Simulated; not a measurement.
**Nudged elastic band run: Al14SiO24**

Input file:

```yaml
crystal:
  lattice:
    - [-4.754, -2.744723, 4.327333]
    - [4.754, -2.744723, 4.327333]
    - [0.0, 5.489446, 4.327333]
  atoms:
    - { symbol: Al, position: [0.35340146, 0.35476801, 0.34726651] }
    - { symbol: Al, position: [0.14585762, 0.14921422, 0.14490218] }
    - { symbol: Al, position: [0.65134776, 0.65987003, 0.62884982] }
    - { symbol: Al, position: [0.85572317, 0.84962538, 0.8475728] }
    - { symbol: O, position: [0.4051968, 0.59760824, 0.74595126] }
    - { symbol: O, position: [0.74953535, 0.40914309, 0.60209127] }
    - { symbol: O, position: [0.58326357, 0.74421903, 0.3916722] }
    - { symbol: O, position: [0.5941916, 0.42470578, 0.24610719] }
    - { symbol: O, position: [0.24093772, 0.59495154, 0.40067798] }
    - { symbol: O, position: [0.40063991, 0.25410737, 0.59624502] }
    - { symbol: Si, position: [0.66323042, 0.6638468, 0.16354441] }
    - { symbol: Al, position: [0.14776489, 0.1484101, 0.64817012] }
    - { symbol: Al, position: [0.35361253, 0.35424074, 0.85397994] }
    - { symbol: O, position: [0.90137339, 0.09620584, 0.74683672] }
    - { symbol: O, position: [0.24648039, 0.90200957, 0.59595777] }
    - { symbol: O, position: [0.09559294, 0.24709439, 0.40175237] }
    - { symbol: O, position: [0.11876539, 0.90276443, 0.23268197] }
    - { symbol: O, position: [0.73244793, 0.11936537, 0.40250983] }
    - { symbol: O, position: [0.90213718, 0.73306102, 0.61910058] }
    - { symbol: Al, position: [0.84687908, 0.35404693, 0.85451056] }
    - { symbol: Al, position: [0.64456716, 0.14647622, 0.64892077] }
    - { symbol: Al, position: [0.1285053, 0.65190657, 0.15960797] }
    - { symbol: Al, position: [0.34718593, 0.85631089, 0.34938671] }
    - { symbol: O, position: [0.89134064, 0.58385538, 0.24392918] }
    - { symbol: O, position: [0.24559723, 0.40578797, 0.09735722] }
    - { symbol: O, position: [0.10172337, 0.75009599, 0.90886693] }
    - { symbol: O, position: [0.09585846, 0.40124389, 0.75378721] }
    - { symbol: O, position: [0.74573155, 0.59483552, 0.92448151] }
    - { symbol: O, position: [0.90032998, 0.24152527, 0.09465906] }
    - { symbol: Al, position: [0.35413058, 0.84752613, 0.8537361] }
    - { symbol: Al, position: [0.14852792, 0.6451653, 0.64619912] }
    - { symbol: Al, position: [0.65925656, 0.1291433, 0.15171293] }
    - { symbol: Al, position: [0.84901865, 0.34782621, 0.35610862] }
    - { symbol: O, position: [0.40853092, 0.10234196, 0.24993554] }
    - { symbol: O, position: [0.7436191, 0.89195808, 0.08362346] }
    - { symbol: O, position: [0.59699544, 0.2462413, 0.90554604] }
    - { symbol: O, position: [0.59429571, 0.90094273, 0.74126199] }
    - { symbol: O, position: [0.2534669, 0.09650148, 0.90097953] }
    - { symbol: O, position: [0.4241077, 0.746382, 0.09453488] }
basis:
  ecutwfc: 420.0
kpoints:
  mp_grid: { grid: [2, 2, 2] }
hamiltonian:
  xc: pbesol
  pseudopotentials: { kind: paw, paw: { folder: soft_1 } }
scf:
  occupations: { method: gaussian, width: 0.02 }
  lower_state_search: "off"
neb:
  images: 5
  f_tol: 0.03
  initial_path: idpp
  max_iterations: 66
  final_atoms:
    - { symbol: Al, position: [0.3508289, 0.3534913, 0.35470482] }
    - { symbol: Al, position: [0.14523895, 0.14590123, 0.15235043] }
    - { symbol: Al, position: [0.65020698, 0.643578, 0.65213647] }
    - { symbol: Al, position: [0.84010219, 0.84792951, 0.8708416] }
    - { symbol: O, position: [0.40361643, 0.59801499, 0.75284833] }
    - { symbol: O, position: [0.74978512, 0.39761997, 0.59081233] }
    - { symbol: O, position: [0.60805087, 0.75578814, 0.41611214] }
    - { symbol: O, position: [0.59716554, 0.38061831, 0.26677392] }
    - { symbol: O, position: [0.25835362, 0.59898802, 0.40506195] }
    - { symbol: O, position: [0.40335438, 0.24596829, 0.59862873] }
    - { symbol: Si, position: [0.83618479, 0.83618479, 0.33618477] }
    - { symbol: Al, position: [0.14569487, 0.14569487, 0.64569488] }
    - { symbol: Al, position: [0.3515608, 0.3515608, 0.85156082] }
    - { symbol: O, position: [0.90233694, 0.09395738, 0.75365888] }
    - { symbol: O, position: [0.25365888, 0.90233695, 0.59395737] }
    - { symbol: O, position: [0.09395737, 0.25365887, 0.40233697] }
    - { symbol: O, position: [0.07534519, 0.90509444, 0.25352677] }
    - { symbol: O, position: [0.75352676, 0.07534519, 0.40509445] }
    - { symbol: O, position: [0.90509445, 0.75352678, 0.57534517] }
    - { symbol: Al, position: [0.85470481, 0.35082891, 0.85349131] }
    - { symbol: Al, position: [0.65235041, 0.14523896, 0.64590123] }
    - { symbol: Al, position: [0.15213648, 0.65020697, 0.14357799] }
    - { symbol: Al, position: [0.37084161, 0.84010219, 0.34792951] }
    - { symbol: O, position: [0.91611214, 0.60805088, 0.25578812] }
    - { symbol: O, position: [0.25284832, 0.40361643, 0.09801499] }
    - { symbol: O, position: [0.09081233, 0.74978511, 0.89761997] }
    - { symbol: O, position: [0.09862872, 0.40335437, 0.7459683] }
    - { symbol: O, position: [0.76677392, 0.59716554, 0.88061831] }
    - { symbol: O, position: [0.90506194, 0.25835363, 0.09898802] }
    - { symbol: Al, position: [0.35349131, 0.85470481, 0.85082891] }
    - { symbol: Al, position: [0.14590123, 0.65235041, 0.64523895] }
    - { symbol: Al, position: [0.64357799, 0.15213648, 0.15020697] }
    - { symbol: Al, position: [0.84792951, 0.37084161, 0.34010219] }
    - { symbol: O, position: [0.39761996, 0.09081233, 0.24978512] }
    - { symbol: O, position: [0.75578815, 0.91611215, 0.10805085] }
    - { symbol: O, position: [0.59801498, 0.25284832, 0.90361644] }
    - { symbol: O, position: [0.59898803, 0.90506194, 0.75835362] }
    - { symbol: O, position: [0.24596828, 0.09862872, 0.9033544] }
    - { symbol: O, position: [0.38061831, 0.76677392, 0.09716553] }
  order_check: true
```

Launched with:

```bash
$ dft run input.yaml --threads 2 --pin off --max-ram 5120MiB --backend cpu --events-out ev --progress --plain --runs-dir out
```

Output, in part (warnings, iteration lines):

```
NEB end point (image 0): max|allowed force component| = 1.285e-2 eV/Å (the criterion of neb.relax_end_points is 1.000e-2)
NEB end point (image 6): max|allowed force component| = 5.844e-3 eV/Å (the criterion of neb.relax_end_points is 1.000e-2)
NEB iter   1: max|band force component| = 9.306e0 eV/Å  barrier→ = 4.3459 eV  barrier← = 4.3460 eV  Δτ_max = 0.0506 Å  (84 SCF iters)
NEB iter   2: max|band force component| = 5.808e0 eV/Å  barrier→ = 3.2255 eV  barrier← = 3.2256 eV  Δτ_max = 0.1286 Å  (49 SCF iters)
NEB iter   3: max|band force component| = 4.135e0 eV/Å  barrier→ = 2.6607 eV  barrier← = 2.6608 eV  Δτ_max = 0.0884 Å  (53 SCF iters)
NEB iter   4: max|band force component| = 1.201e0 eV/Å  barrier→ = 2.4165 eV  barrier← = 2.4166 eV  Δτ_max = 0.0192 Å  (44 SCF iters)
NEB iter   5: max|band force component| = 7.810e-1 eV/Å  barrier→ = 2.3810 eV  barrier← = 2.3811 eV  Δτ_max = 0.0367 Å  (39 SCF iters)
NEB iter   6: max|band force component| = 4.041e-1 eV/Å  barrier→ = 2.3578 eV  barrier← = 2.3579 eV  CI = image 3  Δτ_max = 0.0283 Å  (43 SCF iters)
NEB iter   7: max|band force component| = 2.454e-1 eV/Å  barrier→ = 2.3489 eV  barrier← = 2.3490 eV  CI = image 3  Δτ_max = 0.0326 Å  (47 SCF iters)
NEB iter   8: max|band force component| = 1.113e-1 eV/Å  barrier→ = 2.3469 eV  barrier← = 2.3470 eV  CI = image 3  Δτ_max = 0.0051 Å  (46 SCF iters)
NEB iter   9: max|band force component| = 4.762e-2 eV/Å  barrier→ = 2.3460 eV  barrier← = 2.3462 eV  CI = image 3  Δτ_max = 0.0048 Å  (38 SCF iters)
NEB iter  10: max|band force component| = 2.962e-2 eV/Å  barrier→ = 2.3459 eV  barrier← = 2.3460 eV  CI = image 3  Δτ_max = 0.0000 Å  (320 SCF iters)
```

It converged. By the program's own check the climbing image is a first-order saddle point (lowest curvatures found: -7.35 and 4.25 eV/Å²). Limits of this set-up: coarse k mesh, PAW files made for another functional, no spin, though dangling bonds at a vacancy may carry it, a small cell, in which the defect meets its images.

Final band (atoms are numbered from 1 in the order of the input):

```json
{"image": "0", "path coordinate (Å)": "0.00", "energy (eV)": "0.00", "O8–Si11 (Å)": "1.82", "Si11–O28 (Å)": "1.81", "Si11–O39 (Å)": "1.81"}
{"image": "1", "path coordinate (Å)": "0.44", "energy (eV)": "0.61", "O8–Si11 (Å)": "2.06", "Si11–O28 (Å)": "2.06", "Si11–O39 (Å)": "2.07"}
{"image": "2", "path coordinate (Å)": "0.89", "energy (eV)": "1.72", "O8–Si11 (Å)": "2.40", "Si11–O28 (Å)": "2.40", "Si11–O39 (Å)": "2.40"}
{"image": "3", "path coordinate (Å)": "1.33", "energy (eV)": "2.35", "O8–Si11 (Å)": "2.76", "Si11–O28 (Å)": "2.77", "Si11–O39 (Å)": "2.77"}
{"image": "4", "path coordinate (Å)": "1.78", "energy (eV)": "1.72", "O8–Si11 (Å)": "3.14", "Si11–O28 (Å)": "3.14", "Si11–O39 (Å)": "3.14"}
{"image": "5", "path coordinate (Å)": "2.22", "energy (eV)": "0.61", "O8–Si11 (Å)": "3.48", "Si11–O28 (Å)": "3.48", "Si11–O39 (Å)": "3.49"}
{"image": "6", "path coordinate (Å)": "2.67", "energy (eV)": "0.00", "O8–Si11 (Å)": "3.78", "Si11–O28 (Å)": "3.78", "Si11–O39 (Å)": "3.78"}
```

The run took 10 min on 2 threads of Intel(R) Xeon(R) 6975P-C (Granite Rapids), with other jobs on the host, peak memory 2 GiB.
